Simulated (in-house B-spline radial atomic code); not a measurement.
**Cf²⁶⁺: excited configurations**

How much energy does it take to promote electrons of Cf²⁶⁺ to other shells? Each configuration is solved by itself and compared with the reference.

Method: Dirac-Hartree-Fock, average of configuration, Fermi nucleus, basis-set limit. Code: in-house B-spline radial atomic code version 1.

## (1) The system

| Item | Value |
| --- | --- |
| element | californium (Z = 98) |
| charge | +26 |
| electrons | 72 |
| configuration | [Xe] 4f14 5d4 |
| Hamiltonian | Dirac-Coulomb |
| nucleus | Fermi, rms radius 5.843 fm |

The outer shells:

[Xe] 4f14 5d4
```
[Xe] core
4f [↑↓][↑↓][↑↓][↑↓][↑↓][↑↓][↑↓]
5d [↑ ][↑ ][↑ ][↑ ][  ]
```

The boxes draw the filling by Hund's rule, which heavy ions in jj coupling don't follow; these runs average over all states of the configuration.

Settings, as recorded:

```ini
Z = 98
electrons = 72.0
configuration = [Xe] 4f14 5d4
hamiltonian = dirac
method = hf
spin_polarised = False
nucleus = fermi
rms_radius = 5.843482606682491
mass_number = 251
atomic_mass = 251.079587171
speed_of_light = 137.035999084
```

This reference run was done before. Its total energy is -32798.524214 hartree, and its levels are (the highest eight at most):

| orbital | occupation | energy (eV) | <r> (bohr) |
| --- | --- | --- | --- |
| 4d5/2 | 6 | -1618.96 | 0.3254 |
| 4f5/2 | 6 | -1223.25 | 0.3075 |
| 4f7/2 | 8 | -1206.25 | 0.3125 |
| 5s1/2 | 2 | -1055.78 | 0.5693 |
| 5p1/2 | 2 | -969.74 | 0.5814 |
| 5p3/2 | 4 | -870.50 | 0.6407 |
| 5d3/2 | 1.6 | -745.91 | 0.6714 |
| 5d5/2 | 2.4 | -729.14 | 0.6885 |

## (2) Configuration [Xe] 4f13 5d4 8f1

The settings differ from step 1 so:

```diff
@@ -2,3 +2,3 @@
 electrons = 72.0
-configuration = [Xe] 4f14 5d4
+configuration = [Xe] 4f13 5d4 8f1
 hamiltonian = dirac
```

The program writes no log. Results of the run, from its result record (rounded, main fields):

```text
{
  "status": "converged",
  "scf [iteration, energy, orbital gradient]": [
    [1, -32596.9911118, 5.46],
    [2, -32734.9704659, 2.29],
    [3, -32758.5366132, 0.715],
    [4, -32760.9267856, 0.215],
    [5, -32761.1367969, 0.0843],
    [6, -32761.1770026, 0.00333],
    [7, -32761.1770231, 0.000304],
    [8, -32761.1770234, 1.56e-05],
    [9, -32761.1770234, 2.61e-07]
  ],
  "energy [hartree]": {"total": -32761.1770234, "kinetic": 41634.253041, "nuclear": -84014.1058761, "coulomb": 10109.1077898, "exact_exchange": -490.431978053},
  "breit [hartree]": {"gaunt": 52.92022, "retardation": -5.528744, "frequency_dependence": -1.370865},
  "qed [hartree]": {"self_energy": 44.87107, "uehling": -12.3901, "wichmann_kroll": 0.7057718},
  "recoil [hartree]": 0.03957745,
  "total_with_corrections [hartree]": -32681.9300933,
  "orbitals [hartree, bohr; first row names the columns]": [
    ["name", "occ", "eps", "<r>"],
    ["1s1/2", 2.0, -5024.4163, 0.012401],
    ["2s1/2", 2.0, -991.2587, 0.051145],
    ["2p1/2", 2.0, -958.02528, 0.041064],
    ["2p3/2", 4.0, -764.31482, 0.052107],
    ["3s1/2", 2.0, -278.71374, 0.13339],
    ["3p1/2", 2.0, -263.56525, 0.12491],
    ["3p3/2", 4.0, -217.68729, 0.14452],
    ["3d3/2", 4.0, -194.22772, 0.12433],
    ["3d5/2", 6.0, -185.34098, 0.13002],
    ["4s1/2", 2.0, -94.401213, 0.28667],
    ["4p1/2", 2.0, -87.373401, 0.28386],
    ["4p3/2", 4.0, -74.675123, 0.31939],
    ["4d3/2", 4.0, -63.56914, 0.31329],
    ["4d5/2", 6.0, -61.254561, 0.32361],
    ["5s1/2", 2.0, -40.024787, 0.56399],
    ["5p1/2", 2.0, -36.836644, 0.57527],
    ["5p3/2", 4.0, -33.084378, 0.63318],
    ["4f5/2", 5.5714, -46.837826, 0.30465],
    ["4f7/2", 7.4286, -46.202285, 0.30947],
    ["5d3/2", 1.6, -28.460494, 0.66136],
    ["5d5/2", 2.4, -27.819662, 0.67795],
    ["8f5/2", 0.42857, -7.0034652, 2.6832],
    ["8f7/2", 0.57143, -6.9781009, 2.6935]
  ],
  "sum_r [bohr^k]": {"-1": 857.5334, "1": 22.58507, "2": 17.20375},
  "energy_minus_base [hartree]": 37.3471903,
  "energy_minus_base_with_corrections [hartree]": 37.3489177
}
```

Run time: 1.1 s. Hardware: 1 thread, shared host.

energy_minus_base is the energy less that of the reference run.

## (3) Run with [Xe] 4f13 5d5

The settings differ from step 2 so:

```diff
@@ -2,3 +2,3 @@
 electrons = 72.0
-configuration = [Xe] 4f13 5d4 8f1
+configuration = [Xe] 4f13 5d5
 hamiltonian = dirac
```

Main fields:

```text
{
  "status": "converged",
  "scf [iteration, energy, orbital gradient]": [
    [1, -32619.5964528, 5.53],
    [2, -32755.1427352, 2.32],
    [3, -32778.8397294, 0.719],
    [4, -32781.2069323, 0.216],
    [5, -32781.4145658, 0.0839],
    [6, -32781.4538533, 0.00329],
    [7, -32781.4538749, 0.000325],
    [8, -32781.4538753, 1.61e-05],
    [9, -32781.4538753, 3.49e-07]
  ],
  "energy [hartree]": {"total": -32781.4538753, "kinetic": 41654.2801606, "nuclear": -84125.741675, "coulomb": 10182.1132229, "exact_exchange": -492.10558383},
  "breit [hartree]": {"gaunt": 52.93833, "retardation": -5.531859, "frequency_dependence": -1.370633},
  "qed [hartree]": {"self_energy": 44.86869, "uehling": -12.3894, "wichmann_kroll": 0.7057321},
  "recoil [hartree]": 0.0395833,
  "total_with_corrections [hartree]": -32702.1934326,
  "orbitals [hartree, bohr; first row names the columns]": [
    ["name", "occ", "eps", "<r>"],
    ["1s1/2", 2.0, -5023.2654, 0.0124],
    ["2s1/2", 2.0, -990.11624, 0.051146],
    ["2p1/2", 2.0, -956.8786, 0.041065],
    ["2p3/2", 4.0, -763.1744, 0.052109],
    ["3s1/2", 2.0, -277.63217, 0.1334],
    ["3p1/2", 2.0, -262.47856, 0.12492],
    ["3p3/2", 4.0, -216.61183, 0.14454],
    ["3d3/2", 4.0, -193.14203, 0.12435],
    ["3d5/2", 6.0, -184.25874, 0.13004],
    ["4s1/2", 2.0, -93.390234, 0.28678],
    ["4p1/2", 2.0, -86.363287, 0.28397],
    ["4p3/2", 4.0, -73.677544, 0.3196],
    ["4d3/2", 4.0, -62.575763, 0.31354],
    ["4d5/2", 6.0, -60.265195, 0.32389],
    ["5s1/2", 2.0, -39.189919, 0.56613],
    ["5p1/2", 2.0, -36.028041, 0.57782],
    ["5p3/2", 4.0, -32.320942, 0.63645],
    ["4f5/2", 5.5714, -45.834299, 0.30513],
    ["4f7/2", 7.4286, -45.200528, 0.30997],
    ["5d3/2", 2.0, -27.672366, 0.66601],
    ["5d5/2", 3.0, -27.04169, 0.68299]
  ],
  "sum_r [bohr^k]": {"-1": 858.6725, "1": 20.62482, "2": 9.658221},
  "energy_minus_base [hartree]": 17.0703384,
  "energy_minus_base_with_corrections [hartree]": 17.0855783
}
```

Run time: 0.8 s. Hardware: 1 thread, shared host.

## (4) Run with [Xe] 4f14 5d3 6p1

The settings differ from step 3 so:

```diff
@@ -2,3 +2,3 @@
 electrons = 72.0
-configuration = [Xe] 4f13 5d5
+configuration = [Xe] 4f14 5d3 6p1
 hamiltonian = dirac
```

Main fields:

```text
{
  "status": "converged",
  "scf [iteration, energy, orbital gradient]": [
    [1, -32627.1957074, 5.28],
    [2, -32761.7146138, 2.33],
    [3, -32787.533813, 0.708],
    [4, -32790.0026453, 0.211],
    [5, -32790.2002184, 0.0835],
    [6, -32790.2424425, 0.00373],
    [7, -32790.2424698, 0.000294],
    [8, -32790.2424701, 1.27e-05],
    [9, -32790.2424701, 1.83e-07]
  ],
  "energy [hartree]": {"total": -32790.2424701, "kinetic": 41661.8213256, "nuclear": -84171.1283198, "coulomb": 10213.3286968, "exact_exchange": -494.264172689},
  "breit [hartree]": {"gaunt": 52.92787, "retardation": -5.528329, "frequency_dependence": -1.370861},
  "qed [hartree]": {"self_energy": 44.86667, "uehling": -12.38918, "wichmann_kroll": 0.7057261},
  "recoil [hartree]": 0.03956788,
  "total_with_corrections [hartree]": -32710.9910129,
  "orbitals [hartree, bohr; first row names the columns]": [
    ["name", "occ", "eps", "<r>"],
    ["1s1/2", 2.0, -5022.8051, 0.012401],
    ["2s1/2", 2.0, -989.59869, 0.051143],
    ["2p1/2", 2.0, -956.38196, 0.041062],
    ["2p3/2", 4.0, -762.65204, 0.052104],
    ["3s1/2", 2.0, -276.97347, 0.1334],
    ["3p1/2", 2.0, -261.83274, 0.12492],
    ["3p3/2", 4.0, -215.96238, 0.14456],
    ["3d3/2", 4.0, -192.50472, 0.12437],
    ["3d5/2", 6.0, -183.61651, 0.13007],
    ["4s1/2", 2.0, -92.947971, 0.28738],
    ["4p1/2", 2.0, -85.924518, 0.28466],
    ["4p3/2", 4.0, -73.321679, 0.32052],
    ["4d3/2", 4.0, -62.214582, 0.31478],
    ["4d5/2", 6.0, -59.924195, 0.32524],
    ["5s1/2", 2.0, -39.125284, 0.56756],
    ["5p1/2", 2.0, -35.940534, 0.57937],
    ["5p3/2", 4.0, -32.259392, 0.63833],
    ["4f5/2", 6.0, -45.39222, 0.30717],
    ["4f7/2", 8.0, -44.766169, 0.31211],
    ["5d3/2", 1.2, -27.705389, 0.66848],
    ["5d5/2", 1.8, -27.081689, 0.68521],
    ["6p1/2", 0.33333, -19.680937, 1.0186],
    ["6p3/2", 0.66667, -18.26627, 1.0997]
  ],
  "sum_r [bohr^k]": {"-1": 859.1356, "1": 20.7224, "2": 10.08382},
  "energy_minus_base [hartree]": 8.28174353,
  "energy_minus_base_with_corrections [hartree]": 8.28799805
}
```

Run time: 0.92 s. Hardware: 1 thread, shared host.

## (5) Configuration [Xe] 4f14 5d3 9g1

The settings differ from step 4 so:

```diff
@@ -2,3 +2,3 @@
 electrons = 72.0
-configuration = [Xe] 4f14 5d3 6p1
+configuration = [Xe] 4f14 5d3 9g1
 hamiltonian = dirac
```

Main fields:

```text
{
  "status": "converged",
  "scf [iteration, energy, orbital gradient]": [
    [1, -32611.9362403, 5.3],
    [2, -32748.7862701, 2.33],
    [3, -32773.6202809, 0.716],
    [4, -32776.0649423, 0.212],
    [5, -32776.2711194, 0.0847],
    [6, -32776.3125935, 0.00369],
    [7, -32776.3126204, 0.000349],
    [8, -32776.3126209, 1.99e-05],
    [9, -32776.3126209, 2.89e-07]
  ],
  "energy [hartree]": {"total": -32776.3126208, "kinetic": 41645.9195929, "nuclear": -84092.3802157, "coulomb": 10164.1037875, "exact_exchange": -493.95578546},
  "breit [hartree]": {"gaunt": 52.90573, "retardation": -5.524921, "frequency_dependence": -1.369912},
  "qed [hartree]": {"self_energy": 44.86418, "uehling": -12.38898, "wichmann_kroll": 0.7057075},
  "recoil [hartree]": 0.03955578,
  "total_with_corrections [hartree]": -32697.0812576,
  "orbitals [hartree, bohr; first row names the columns]": [
    ["name", "occ", "eps", "<r>"],
    ["1s1/2", 2.0, -5023.5969, 0.0124],
    ["2s1/2", 2.0, -990.35247, 0.051142],
    ["2p1/2", 2.0, -957.14157, 0.041061],
    ["2p3/2", 4.0, -763.40371, 0.052103],
    ["3s1/2", 2.0, -277.69071, 0.13339],
    ["3p1/2", 2.0, -262.55126, 0.12491],
    ["3p3/2", 4.0, -216.67549, 0.14455],
    ["3d3/2", 4.0, -193.22608, 0.12436],
    ["3d5/2", 6.0, -184.3361, 0.13006],
    ["4s1/2", 2.0, -93.627794, 0.28734],
    ["4p1/2", 2.0, -86.603736, 0.28461],
    ["4p3/2", 4.0, -73.994512, 0.32045],
    ["4d3/2", 4.0, -62.892626, 0.31466],
    ["4d5/2", 6.0, -60.600397, 0.3251],
    ["5s1/2", 2.0, -39.743716, 0.56709],
    ["5p1/2", 2.0, -36.554889, 0.57876],
    ["5p3/2", 4.0, -32.861701, 0.63723],
    ["4f5/2", 6.0, -46.072997, 0.30697],
    ["4f7/2", 8.0, -45.446169, 0.3119],
    ["5d3/2", 1.2, -28.306576, 0.66652],
    ["5d5/2", 1.8, -27.679856, 0.68317],
    ["9g7/2", 0.44444, -4.8058201, 3.8278],
    ["9g9/2", 0.55556, -4.8027458, 3.8307]
  ],
  "sum_r [bohr^k]": {"-1": 858.3321, "1": 23.46185, "2": 25.39043},
  "energy_minus_base [hartree]": 22.2115928,
  "energy_minus_base_with_corrections [hartree]": 22.1977534
}
```

Wall time 3.3 s (1 thread, shared host).

Radial density 4πr²n(r) and radial functions P(r) = rR(r):

```
r (bohr)      4πr²n    5d5/2    9g9/2
 0.00171      60.27   0.0001   0.0000
 0.00274      95.51   0.0004   0.0000
 0.00439      134.1   0.0016   0.0000
 0.00704      157.2   0.0059   0.0000
  0.0113      148.6   0.0203   0.0000
  0.0181      138.2   0.0645   0.0000
  0.0290      176.2   0.1799   0.0001
  0.0465      183.5   0.4052   0.0006
  0.0745      158.4   0.6193   0.0038
   0.119      185.0   0.3524   0.0205
   0.192      119.2  -0.5931   0.0856
   0.307      126.9  -0.6615   0.2367
   0.492      45.24   0.9303   0.3450
   0.789      15.45   1.3035  -0.0798
    1.27     0.3997   0.2730  -0.2066
    2.03    0.07582   0.0061   0.2762
    3.25    0.03129   0.0000  -0.1782
    5.22     0.2339   0.0000   0.4842
    8.36  1.816e-05   0.0000   0.0043
    13.4  1.453e-07   0.0000  -0.0004
```

Clear maxima of the radial density (full grid of the record): 0.0070, 0.037, 0.12, 0.24, 2.6, 4.1 bohr.

X-ray form factor of the spherical density:

```
sinθ/λ (1/Å)  f (electrons)
           0         72.000
         0.1         70.596
         0.2         68.548
         0.3         65.662
         0.4         62.002
         0.6         53.658
         0.8         45.562
           1         38.690
         1.4         28.693
         1.8         21.993
         2.5         15.469
           4          9.879
           6          5.668
```

## (6) [Xe] 4f13 5d4 5f1

The settings differ from step 5 so:

```diff
@@ -2,3 +2,3 @@
 electrons = 72.0
-configuration = [Xe] 4f14 5d3 9g1
+configuration = [Xe] 4f13 5d4 5f1
 hamiltonian = dirac
```

Main fields:

```text
{
  "status": "converged",
  "scf [iteration, energy, orbital gradient]": [
    [1, -32615.1261395, 5.42],
    [2, -32747.1526086, 2.3],
    [3, -32772.8061492, 0.698],
    [4, -32775.3610896, 0.2],
    [5, -32775.5725746, 0.0863],
    [6, -32775.6161901, 0.00335],
    [7, -32775.6162118, 0.000161],
    [8, -32775.6162119, 1.21e-05],
    [9, -32775.6162119, 3.2e-07]
  ],
  "energy [hartree]": {"total": -32775.6162119, "kinetic": 41647.8714483, "nuclear": -84106.6264512, "coulomb": 10174.257418, "exact_exchange": -491.118626963},
  "breit [hartree]": {"gaunt": 52.91975, "retardation": -5.528976, "frequency_dependence": -1.370547},
  "qed [hartree]": {"self_energy": 44.86883, "uehling": -12.38967, "wichmann_kroll": 0.7057469},
  "recoil [hartree]": 0.03958187,
  "total_with_corrections [hartree]": -32696.3714924,
  "orbitals [hartree, bohr; first row names the columns]": [
    ["name", "occ", "eps", "<r>"],
    ["1s1/2", 2.0, -5023.4643, 0.0124],
    ["2s1/2", 2.0, -990.28808, 0.051145],
    ["2p1/2", 2.0, -957.05893, 0.041064],
    ["2p3/2", 4.0, -763.34358, 0.052107],
    ["3s1/2", 2.0, -277.73583, 0.13339],
    ["3p1/2", 2.0, -262.58753, 0.12491],
    ["3p3/2", 4.0, -216.71377, 0.14453],
    ["3d3/2", 4.0, -193.25242, 0.12434],
    ["3d5/2", 6.0, -184.36611, 0.13003],
    ["4s1/2", 2.0, -93.477408, 0.28678],
    ["4p1/2", 2.0, -86.449387, 0.28398],
    ["4p3/2", 4.0, -73.764833, 0.31958],
    ["4d3/2", 4.0, -62.65769, 0.31353],
    ["4d5/2", 6.0, -60.346836, 0.32388],
    ["5s1/2", 2.0, -39.228371, 0.56567],
    ["5p1/2", 2.0, -36.05275, 0.57729],
    ["5p3/2", 4.0, -32.336909, 0.63597],
    ["4f5/2", 5.5714, -45.925807, 0.30503],
    ["4f7/2", 7.4286, -45.292021, 0.30986],
    ["5d3/2", 1.6, -27.744058, 0.66536],
    ["5d5/2", 2.4, -27.112962, 0.68226],
    ["5f5/2", 0.42857, -21.529942, 0.73752],
    ["5f7/2", 0.57143, -21.387898, 0.74456]
  ],
  "sum_r [bohr^k]": {"-1": 858.4775, "1": 20.68186, "2": 9.756617},
  "energy_minus_base [hartree]": 22.9080018,
  "energy_minus_base_with_corrections [hartree]": 22.9075186
}
```

It took 0.92 s on 1 thread, shared host.

## (7) Energies above the reference

| net move | configuration | energy above the reference (eV) | with Breit, QED, recoil (eV) | largest <r> (bohr) |
| --- | --- | --- | --- | --- |
| 5d → 6p | [Xe] 4f14 5d3 6p1 | 225.36 | 225.53 | 1.10 |
| 4f → 5d | [Xe] 4f13 5d5 | 464.51 | 464.92 | 0.683 |
| 5d → 9g | [Xe] 4f14 5d3 9g1 | 604.41 | 604.03 | 3.83 |
| 4f → 5f | [Xe] 4f13 5d4 5f1 | 623.36 | 623.35 | 0.745 |
| 4f → 8f | [Xe] 4f13 5d4 8f1 | 1016.27 | 1016.32 | 2.69 |

Quantum defects of the promoted electron, δ = n − ζ/√(−2ε) with ζ = 27 and ε its orbital energy in hartree:

| promotion | δ |
| --- | --- |
| 5d → 6p | 1.589 |
| 5d → 9g | 0.290 |
| 4f → 8f | 0.778 |

What this shows: At the bottom stands 5d → 6p (225.36 eV), at the top 4f → 8f (1016.27 eV). 1 of them lies more than 2 % above the ionisation threshold that Koopmans' theorem gives (729.14 eV), where such states can decay by emitting an electron. Two partly filled shells share a symmetry and can mix in the average, which may lower the energy, for: 4f → 5f; 4f → 8f. These are averages over configurations, without correlation, not spectroscopic levels.
